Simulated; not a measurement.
# CrAgO2: a scan of the volume

This session on CrAgO2 sets out to follow energy and moments against volume.

Method: DFT PBE+U, scalar-relativistic, plane waves, PAW.

1 further run of the same task is left out (it didn't finish).

### 1 The starting structure

The structure is trigonal, space group R-3m (No. 166). Conventional cell: a = 2.985 Å, b = 2.985 Å, c = 18.510 Å, α = 90.00°, β = 90.00°, γ = 120.00°. Cr (site symmetry -3m) is surrounded by 6 O at 2.00 Å. Ag (site symmetry -3m) is surrounded by 2 O at 2.07 Å. Around O (site symmetry 3m) lie 3 Cr at 2.00 Å and 1 Ag at 2.07 Å.

Coordinates:

```xyz
4
Lattice="1.4925 0.8617 6.1700 -1.4925 0.8617 6.1700 0.0000 -1.7234 6.1700" Properties=species:S:1:pos:R:3 pbc="T T T"
Cr    0.0000    0.0000    9.2550
Ag    0.0000    0.0000    0.0000
O     0.0000    0.0000    2.0713
O     0.0000    0.0000   16.4387
```

Source of the structure: the Crystallography Open Database. It is taken as it stands there.

### 2 The base run, which the others are set against

input.yaml reads:

```yaml
crystal:
  lattice:
    - [1.4925009028, 0.861695798, 6.17]
    - [-1.4925009028, 0.861695798, 6.17]
    - [0.0, -1.723391596, 6.17]
  atoms:
    - { symbol: Cr, position: [0.5, 0.5, 0.5], spin: 2.74 }
    - { symbol: Ag, position: [0.0, 0.0, 0.0] }
    - { symbol: O, position: [0.1119, 0.1119, 0.1119] }
    - { symbol: O, position: [0.8881, 0.8881, 0.8881] }
basis:
  ecutwfc: 420
kpoints:
  mp_grid: { grid: [12, 12, 12] }
hamiltonian:
  xc: pbe
  hubbard: { sites: [{ species: Cr, l: d, u_eff: 3.7 }] }
scf:
  occupations: { method: gaussian, width: 0.02 }
output:
  forces: true
  stress: true
  eigenvalues: true
  populations: true
  write_density: true
  write_potential: true
  elf: true
  volumetric_format: npy
magnetization:
  spin_polarized: true
```

It was run beforehand and gave: -3025.3652 eV/atom at zero smearing, pressure 6.90 GPa, largest force 0.262 eV/Å, gap on the mesh 1.68 eV, site moments Cr +2.49 μB, in 14 SCF cycles and 51 s.

### 3 V/V0 = 1.04, start: antiferromagnetic, doubled cell, propagation vector (1/2, 1/2, 1/2)

input.yaml reads:

```yaml
crystal:
  lattice:
    - [1.5121413249, -0.873035201, 12.5023870431]
    - [-1.5121413249, -0.873035201, 12.5023870431]
    - [0.0, -3.4921408039, 12.5023870431]
  atoms:
    - { symbol: Cr, position: [0.5, 0.5, 0.75], spin: 3.0 }
    - { symbol: Ag, position: [0.0, 0.0, 0.0] }
    - { symbol: O, position: [0.1119, 0.1119, 0.94405] }
    - { symbol: O, position: [0.8881, 0.8881, 0.55595] }
    - { symbol: Cr, position: [0.5, 0.5, 0.25], spin: -3.0 }
    - { symbol: Ag, position: [0.0, 0.0, 0.5] }
    - { symbol: O, position: [0.1119, 0.1119, 0.44405] }
    - { symbol: O, position: [0.8881, 0.8881, 0.05595] }
basis:
  ecutwfc: 420
kpoints:
  mp_grid: { grid: [12, 12, 6] }
hamiltonian:
  xc: pbe
  hubbard: { sites: [{ species: Cr, l: d, u_eff: 3.7 }] }
scf:
  occupations: { method: gaussian, width: 0.02 }
output:
  forces: true
  stress: true
  eigenvalues: true
  populations: true
magnetization:
  spin_polarized: true
```

The run is started by

```sh
> dft run input.yaml --threads 1 --pin off --max-ram 2560MiB --backend cpu --events-out ev --progress --plain --runs-dir out
```

What it wrote:

```text
Warning: RAYON_NUM_THREADS=1 ignored (pool sized by the plan → 1); use --threads N
basis.fft_grid_basis auto: the FFT boxes are laid along the combinations [[1, 0, -1], [0, 1, -1], [1, 1, -1]] of the cell's own vectors, 3.024, 3.024 and 12.624 Å long. The dense box has 24×24×90 points. Along the cell's own vectors, as sized, it would have 90×90×90, 14.06 times as many. Of the 12 symmetry operations that the crystal satisfies within crystal.symmetry.tolerance (time reversal apart; of a slab, those that keep its plane) the dense box along the cell's own vectors carries 12, and the one as laid loses 8 of those. basis.fft_grid_basis: typed keeps the cell's own vectors: state it where this run's energies or levels are differenced outside the engine with another run's, or held beside a run that keeps those vectors.
Cr: projections on atomic orbitals take those of the free atom [Ne] 3s2 3p6 3d5 4s1, of charge +0.00 (hamiltonian.pseudopotentials.projection_atoms); the dataset's partial waves leave at most 7.0e-7 of an orbital's norm unspanned inside its sphere
Ag: projections on atomic orbitals take those of the free atom [Ar 3d10] 4s2 4p6 4d10 5s1, of charge +0.00 (hamiltonian.pseudopotentials.projection_atoms); the dataset's partial waves leave at most 1.2e-5 of an orbital's norm unspanned inside its sphere
O: projections on atomic orbitals take those of the free atom [He] 2s2 2p4, of charge +0.00 (hamiltonian.pseudopotentials.projection_atoms); the dataset's partial waves leave at most 1.9e-8 of an orbital's norm unspanned inside its sphere
Engine: dft, aarch64-unknown-linux-gnu
Pseudopotentials: kind: paw
Pseudopotential: Cr, paw, valence charge 14, recommended cutoff 420 eV (normal), Cr.paw
Pseudopotential: Ag, paw, valence charge 19, recommended cutoff 420 eV (normal), Ag.paw
Pseudopotential: O, paw, valence charge 6, recommended cutoff 420 eV (normal), O.paw
Functional definition: PBE
  parameter kappa = 0.804
  parameter beta = 0.06672455060314922
  exchange = pbe_x(kappa = kappa, mu = beta*pi^2/3)
  correlation = pbe_c(beta = beta)
Crystal: 8 atoms, lattice volume = 99.030 Å³
Basis set: ecut = 420 eV, 1913 PW (Γ), FFT grids on a1−a3, a2−a3, a1+a2−a3, exchange–correlation on 48×48×180 points (8 copies of the dense FFT grid, shifted against one another)
Bands: 58, of which v1, the nominal top of the filled ones, is band 45 counted from 1 (44 counted from 0)
Symmetry: 12 space group operations
Space group: R-3m (ITA 166), of the structure as read, at distance tolerance 4.6e-5 Å
Magnetic group: BNS 166.102 (UNI 1332), of the structure as read, at distance tolerance 4.6e-5 Å
k-points: 98 of 864
Non-local potential: Cr, projectors of the file, l = 0: 3, l = 1: 2, l = 2: 3, l = 3: 1
Non-local potential: Ag, projectors of the file, l = 0: 3, l = 1: 2, l = 2: 2, l = 3: 1
Non-local potential: O, projectors of the file, l = 0: 2, l = 1: 2, l = 2: 1
PAW form: soft (Blöchl's): semilocal exchange-correlation on the pseudo side does not see the compensation charge
PAW one-centre angular grid: Cr, 590 points (default); XC on 64 Gauss nodes
PAW one-centre angular grid: Ag, 590 points (default); XC on 64 Gauss nodes
PAW one-centre angular grid: O, 110 points (default); XC on 64 Gauss nodes
Initial density: superposition of atomic densities (chi_scale 0.1, normalization cell, long waves kept (reshape's long-wave potential 0.57 eV rms))
Starting moments: Σ|m| = 6 μB on 2 of 8 sites
Starting magnetic order: antiferromagnet; a translation exchanges its spin sublattices: spin-degenerate at every k-point
Initial wavefunctions: pseudopotential atomic-orbital guess
Functional: x = pbe(κ = 0.804, μ = 0.2195149727645171), c = pbe(β = 0.06672455060314922)
SCF iter   1: F=—  HF=-24200.664263 eV  |F-HF|=—  |Δ(HF+E_count)|=         —  Δρ=4.22e-2 (↑4.22e-2 ↓4.22e-2)  dr2=5.89e0  dr2_m=6.22e-1  M=0.000 μB ∫|m|=6.748 μB  β_m=1.00  ethr=3.10e-3  ⟨swp⟩=4.8  Hψ=16930  notcnv=0  defer=160
preconditioner: auto → Resta (q_TF=auto, 2.685 Å⁻¹)  ε∞=7.6  [insulator: Δε(μ)=0.220 eV  Ē_g=11.103 eV  σ=0.020 eV  W_gap=1.00  n_scr=40 (ndim 8)  ℏωp=28.4 eV  f_vac=0.000  D(μ)=0.00/eV (n_scr^D=0)  ε∞_Penn≈7.6]
spin=Collinear: Resta preconditioning applied to the charge; magnetization (m = ρ↑ − ρ↓) channel mixes plain (no charge-response kernel on spin).
SCF iter   2: F=—  HF=-24201.866535 eV  |F-HF|=—  |Δ(HF+E_count)|=    1.20e0  Δρ=2.03e-2 (↑2.03e-2 ↓2.03e-2)  dr2=1.68e0  dr2_m=3.11e-2  M=0.000 μB ∫|m|=6.993 μB  β_m=1.00  ethr=3.10e-3  ⟨swp⟩=2.1  Hψ=10185  notcnv=0  defer=624
SCF iter   3: F=—  HF=-24202.303711 eV  |F-HF|=—  |Δ(HF+E_count)|=   4.37e-1  Δρ=9.85e-3 (↑9.85e-3 ↓9.85e-3)  dr2=3.47e-1  dr2_m=4.61e-3  M=0.000 μB ∫|m|=6.982 μB  β_m=1.00  ethr=1.86e-3  ⟨swp⟩=2.1  Hψ=7318  notcnv=0  defer=527
SCF iter   4: F=—  HF=-24202.570931 eV  |F-HF|=—  |Δ(HF+E_count)|=   2.67e-1  Δρ=4.66e-3 (↑4.66e-3 ↓4.66e-3)  dr2=5.06e-2  dr2_m=8.83e-4  M=0.000 μB ∫|m|=6.939 μB  β_m=1.00  ethr=3.85e-4  ⟨swp⟩=3.1  Hψ=11247  notcnv=0  defer=455
SCF iter   5: F=—  HF=-24202.763425 eV  |F-HF|=—  |Δ(HF+E_count)|=   1.92e-1  Δρ=2.72e-3 (↑2.72e-3 ↓2.72e-3)  dr2=1.65e-2  dr2_m=3.04e-3  M=0.000 μB ∫|m|=6.830 μB  β_m=0.30  ethr=5.62e-5  ⟨swp⟩=2.3  Hψ=8567  notcnv=0  defer=450
SCF iter   6: F=—  HF=-24202.871312 eV  |F-HF|=—  |Δ(HF+E_count)|=   1.08e-1  Δρ=2.50e-3 (↑2.50e-3 ↓2.50e-3)  dr2=9.30e-3  dr2_m=3.98e-3  M=0.000 μB ∫|m|=6.775 μB  β_m=0.30  ethr=1.84e-5  ⟨swp⟩=2.1  Hψ=6741  notcnv=0  defer=450
SCF iter   7: F=—  HF=-24202.932051 eV  |F-HF|=—  |Δ(HF+E_count)|=   6.07e-2  Δρ=2.26e-3 (↑2.26e-3 ↓2.26e-3)  dr2=9.03e-3  dr2_m=2.51e-3  M=0.000 μB ∫|m|=6.746 μB  β_m=0.30  ethr=1.03e-5  ⟨swp⟩=2.2  Hψ=11223  notcnv=0  defer=435
SCF iter   8: F=—  HF=-24202.961695 eV  |F-HF|=—  |Δ(HF+E_count)|=   2.96e-2  Δρ=2.06e-3 (↑2.06e-3 ↓2.06e-3)  dr2=2.63e-4  dr2_m=3.75e-3  M=0.000 μB ∫|m|=6.696 μB  β_m=0.30  ethr=1.00e-5  ⟨swp⟩=2.1  Hψ=6645  notcnv=0  defer=423
SCF iter   9: F=—  HF=-24202.980591 eV  |F-HF|=—  |Δ(HF+E_count)|=   1.89e-2  Δρ=2.18e-3 (↑2.18e-3 ↓2.18e-3)  dr2=1.31e-3  dr2_m=4.03e-3  M=0.000 μB ∫|m|=6.656 μB  β_m=0.30  ethr=2.92e-7  ⟨swp⟩=2.2  Hψ=10101  notcnv=0  defer=423
SCF iter  10: F=—  HF=-24202.992011 eV  |F-HF|=—  |Δ(HF+E_count)|=   1.14e-2  Δρ=2.12e-3 (↑2.12e-3 ↓2.12e-3)  dr2=2.20e-3  dr2_m=3.62e-3  M=0.000 μB ∫|m|=6.624 μB  β_m=0.30  ethr=2.92e-7  ⟨swp⟩=2.0  Hψ=8197  notcnv=0  defer=423
SCF iter  11: F=—  HF=-24202.998555 eV  |F-HF|=—  |Δ(HF+E_count)|=   6.54e-3  Δρ=1.83e-3 (↑1.83e-3 ↓1.83e-3)  dr2=1.18e-3  dr2_m=2.82e-3  M=0.000 μB ∫|m|=6.599 μB  β_m=0.30  ethr=2.92e-7  ⟨swp⟩=2.0  Hψ=9524  notcnv=0  defer=423
SCF iter  12: F=—  HF=-24203.002640 eV  |F-HF|=—  |Δ(HF+E_count)|=   4.08e-3  Δρ=1.68e-3 (↑1.68e-3 ↓1.68e-3)  dr2=1.51e-3  dr2_m=2.28e-3  M=0.000 μB ∫|m|=6.577 μB  β_m=0.30  ethr=2.92e-7  ⟨swp⟩=2.1  Hψ=7711  notcnv=0  defer=423
SCF iter  13: F=—  HF=-24203.005961 eV  |F-HF|=—  |Δ(HF+E_count)|=   3.32e-3  Δρ=1.88e-3 (↑1.88e-3 ↓1.88e-3)  dr2=5.83e-3  dr2_m=2.07e-3  M=0.000 μB ∫|m|=6.555 μB  β_m=0.30  ethr=2.92e-7  ⟨swp⟩=2.0  Hψ=9174  notcnv=0  defer=423
SCF iter  14: F=—  HF=-24203.007476 eV  |F-HF|=—  |Δ(HF+E_count)|=   1.51e-3  Δρ=1.68e-3 (↑1.68e-3 ↓1.68e-3)  dr2=5.32e-3  dr2_m=1.52e-3  M=0.000 μB ∫|m|=6.539 μB  β_m=0.30  ethr=2.92e-7  ⟨swp⟩=2.1  Hψ=7344  notcnv=0  defer=423
SCF iter  15: F=—  HF=-24203.009528 eV  |F-HF|=—  |Δ(HF+E_count)|=   2.05e-3  Δρ=1.96e-3 (↑1.96e-3 ↓1.96e-3)  dr2=1.09e-2  dr2_m=1.33e-3  M=0.000 μB ∫|m|=6.522 μB  β_m=0.30  ethr=2.92e-7  ⟨swp⟩=2.0  Hψ=7995  notcnv=0  defer=423
Mixer restart at iter 15: flushing history
spin-set hold released at iteration 15 (site moments' squared step at or under half its running peak, from the soft ceiling on): the magnetisation degrees of freedom join the quasi-Newton model from the next iteration; the mixer history was flushed
SCF iter  16: F=—  HF=-24203.008379 eV  |F-HF|=—  |Δ(HF+E_count)|=   1.15e-3  Δρ=9.15e-4 (↑9.15e-4 ↓9.15e-4)  dr2=1.13e-3  dr2_m=5.97e-4  M=0.000 μB ∫|m|=6.518 μB  β_m=0.38  ethr=2.92e-7  ⟨swp⟩=2.7  Hψ=10423  notcnv=0  defer=423
SCF iter  17: F=—  HF=-24203.008712 eV  |F-HF|=—  |Δ(HF+E_count)|=   3.32e-4  Δρ=6.07e-4 (↑6.07e-4 ↓6.07e-4)  dr2=2.04e-4  dr2_m=3.03e-4  M=0.000 μB ∫|m|=6.505 μB  β_m=0.68  ethr=2.92e-7  ⟨swp⟩=2.0  Hψ=8031  notcnv=0  defer=423
SCF iter  18: F=—  HF=-24203.009124 eV  |F-HF|=—  |Δ(HF+E_count)|=   4.13e-4  Δρ=1.45e-4 (↑1.45e-4 ↓1.45e-4)  dr2=1.63e-5  dr2_m=1.54e-5  M=0.000 μB ∫|m|=6.477 μB  β_m=0.84  ethr=2.26e-7  ⟨swp⟩=2.0  Hψ=10234  notcnv=0  defer=423
SCF iter  19: F=—  HF=-24203.009134 eV  |F-HF|=—  |Δ(HF+E_count)|=   9.34e-6  Δρ=4.84e-5 (↑4.84e-5 ↓4.84e-5)  dr2=6.98e-6  dr2_m=2.14e-7  M=0.000 μB ∫|m|=6.472 μB  β_m=0.75  ethr=1.81e-8  ⟨swp⟩=2.0  Hψ=8583  notcnv=0  defer=420
SCF iter  20: F=—  HF=-24203.009132 eV  |F-HF|=—  |Δ(HF+E_count)|=   1.58e-6  Δρ=1.59e-5 (↑1.59e-5 ↓1.59e-5)  dr2=5.44e-7  dr2_m=4.03e-8  M=0.000 μB ∫|m|=6.471 μB  β_m=0.88  ethr=7.75e-9  ⟨swp⟩=2.4  Hψ=8570  notcnv=0  defer=420
SCF iter  21: F=-24203.009132 eV  HF=-24203.009132 eV  |F-HF|=4.72e-8  |Δ(HF+E_count)|=   7.34e-8  Δρ=4.89e-6 (↑4.89e-6 ↓4.89e-6)  dr2=6.04e-8  dr2_m=2.93e-9  M=0.000 μB ∫|m|=6.471 μB  ethr=1.11e-10  ⟨swp⟩=9.3  Hψ=23000  notcnv=0
SCF 1 converged in 21 iterations: F = -24203.009132 eV  dr2 = 6.04e-8
SCF converged after 21 iterations
Magnetization: 0.0000 μB (45.0000 up, 45.0000 down)
Absolute magnetization: 6.4737 μB (∫|ρ↑−ρ↓|, with the PAW one-centre terms)
Spin contamination: 3.0731 ħ² per cell (⟨S²⟩ above its minimum at these occupations)
Per-site moments (μB) at R_I (Å): [(2.532412933557829, 0.8356192096506637), (-2.596470563262592e-16, 0.8656418368885374), (0.05780442340154475, 0.8356192096506642), (0.05780442340154361, 0.8356192096506647), (-2.532412933557831, 0.8356192096506642), (2.7460048293523894e-16, 0.8656418368885374), (-0.05780442340154471, 0.8356192096506637), (-0.05780442340154384, 0.8356192096506653)]
Free energy (F): -24203.009132 eV
Harris-Foulkes:  -24203.009132 eV  (|F-HF|=4.72e-8)
Internal energy: -24203.009132 eV  (E = F + TS)
E sigma→0 (E₀):  -24203.009132 eV
Fermi energy:    12.287200 eV
--- Per-component energies (eV) ---
  E_band       = -1082.018419
  E_kinetic    = 2430.156896
  E_local      = -9416.554616  (includes V_loc(G=0)·N_el)
  E_nonlocal   = 515.124434
  E_hartree    = 4018.158137
  E_xc         = -938.978288
  E_vxc        = -1195.557740  (∫ρ·V_xc dr)
  E_hubbard    = 3.834180  (on-site DFT+U / exact-exchange correction)
  E_vhub       = -8.226388  (the Hubbard potential's part of the band-sum identity)
  E_paw        = -10827.653348  (= ΣΔE_a)
  E_vpaw       = -1443.309319  (= ΣTr[D̂ρ^β])
  E_aug_tail   = 0.010704  (compensation charges beyond the density's cutoff)
  E_ewald      = -9987.107231
  E_smearing   = -0.000000  (= −TS)
  E_closure    = 0.000000  (closes the sum)
  Σ components = -24203.009132   (vs F -24203.009132, Δ=0.00e0)
--- Forces (eV/Å), atoms counted from 1 ---
  atom   1  Cr     0.00000000     0.00000000     0.00000000
  atom   2  Ag     0.00000000     0.00000000    -0.00000000
  atom   3  O      0.00000000    -0.00000000     0.43189735
  atom   4  O      0.00000000     0.00000000    -0.43189735
  atom   5  Cr     0.00000000     0.00000000     0.00000000
  atom   6  Ag     0.00000000    -0.00000000     0.00000000
  atom   7  O      0.00000000    -0.00000000     0.43189735
  atom   8  O      0.00000000     0.00000000    -0.43189735
  max |Σ_I F_I| component: 2.78e-16 eV/Å
--- Stress (GPa, compression-positive) ---
        0.904041      -0.000000      -0.000000
       -0.000000       0.904041       0.000000
       -0.000000       0.000000      -1.019658
  P = ⅓ Tr σ = 0.2628 GPa (2.628 kbar)
--- Band table (eV; the first three rows and the last of 196) ---
  k-point 0 ↑: bands = ["-79.3481", "-79.3479", "-61.2099", "-58.0935", "-42.8686", "-42.8685", "-42.7891", "-42.7891", "-42.7891", "-42.7891", "-32.5200", "-32.4724", "-32.4724", "-29.4507", "-29.4507", "-29.4102", "-7.2813", "-7.1707", "-6.0706", "-5.8980", "4.4108", "5.8890", "6.6390", "6.7673", "6.7673", "6.8474", "7.0110", "7.6668", "7.6668", "8.0944", "8.0944", "8.0964", "8.0964", "8.3877", "8.3877", "8.7369", "8.9527", "8.9527", "9.4811", "9.4811", "9.8974", "9.8974", "10.2469", "10.4920", "10.4920", "13.2877", "14.6267", "15.0446", "15.0446", "15.4439", "15.4439", "16.0481", "16.6714", "16.7704", "16.7704", "17.9758", "20.2324", "20.6946"]
  k-point 1 ↑: bands = ["-79.3466", "-79.3462", "-61.2036", "-58.0911", "-42.8665", "-42.8664", "-42.8070", "-42.8070", "-42.7937", "-42.7937", "-32.5139", "-32.5094", "-32.4806", "-29.4934", "-29.4600", "-29.4013", "-7.0410", "-6.9321", "-6.0529", "-5.8923", "4.7437", "5.9045", "6.1350", "6.5938", "7.0383", "7.1071", "7.2552", "7.6421", "7.7382", "7.8772", "7.9762", "8.1488", "8.3671", "8.3803", "8.3941", "8.6959", "8.7868", "8.7927", "9.1861", "9.3711", "9.5970", "9.8856", "9.9710", "10.5690", "10.6151", "13.5606", "14.0418", "14.9408", "14.9747", "15.3880", "15.7913", "16.2124", "16.5212", "16.6593", "17.8588", "19.0155", "20.9466", "21.8599"]
  k-point 2 ↑: bands = ["-79.3436", "-79.3433", "-61.1955", "-58.0817", "-42.8625", "-42.8624", "-42.8428", "-42.8426", "-42.8029", "-42.8029", "-32.5821", "-32.5008", "-32.4970", "-29.5793", "-29.4786", "-29.3845", "-6.5206", "-6.4026", "-6.0498", "-5.9071", "5.0301", "5.6051", "6.1055", "6.3289", "6.7468", "7.1381", "7.2634", "7.3141", "7.4174", "7.6514", "7.7407", "8.0543", "8.1806", "8.4774", "9.0125", "9.0422", "9.0473", "9.1255", "9.1873", "9.5768", "9.5881", "10.1236", "10.2535", "10.4171", "10.4989", "13.4109", "13.9677", "14.9612", "15.0510", "15.3512", "16.1996", "16.3049", "16.5850", "16.6862", "20.1073", "20.3398", "21.0138", "21.2686"]
  k-point 97 ↓: bands = ["-79.3488", "-79.3472", "-61.2099", "-58.0935", "-42.8686", "-42.8684", "-42.7891", "-42.7891", "-42.7891", "-42.7891", "-32.5199", "-32.4724", "-32.4724", "-29.4507", "-29.4507", "-29.4102", "-7.2420", "-7.2163", "-6.0156", "-5.9470", "4.5151", "5.4822", "6.7709", "6.7709", "6.7767", "6.8655", "7.6310", "7.6310", "7.7118", "8.0082", "8.0939", "8.0939", "8.0965", "8.0965", "8.5603", "8.5603", "8.8029", "8.8029", "9.3563", "9.3563", "10.2215", "10.2215", "10.3012", "10.3012", "10.4217", "13.7906", "13.9127", "15.0473", "15.0473", "15.4439", "15.4439", "16.0479", "16.7694", "16.7694", "17.3239", "17.5401", "20.3976", "20.4477"]
Occupation matrices written to <dir>
--- Löwdin populations: 8 sites ---
  site symbol       q [e]    m [muB]
     0     Cr     12.6923     3.0074
     1     Ag     18.4623    -0.0000
     2      O      6.8260     0.0571
     3      O      6.8260     0.0571
     4     Cr     12.6923    -3.0074
     5     Ag     18.4623    -0.0000
     6      O      6.8260    -0.0571
     7      O      6.8260    -0.0571
  spilling = 0.004301 (of n_electrons = 90.000000)
```

Run time: 84 s. Hardware: 1 thread of Arm Neoverse V2, shared host; peak memory 1.2 GiB.

Read-out: -3025.3761 eV/atom at zero smearing, pressure 0.26 GPa, largest force 0.432 eV/Å and a gap of 2.00 eV on the mesh. Site moments in spheres: Cr +2.53, O +0.06 (×2), Cr -2.53, O -0.06 (×2) μB; cell moment 0.00 μB.

(Part 1 of 3 ends here.)
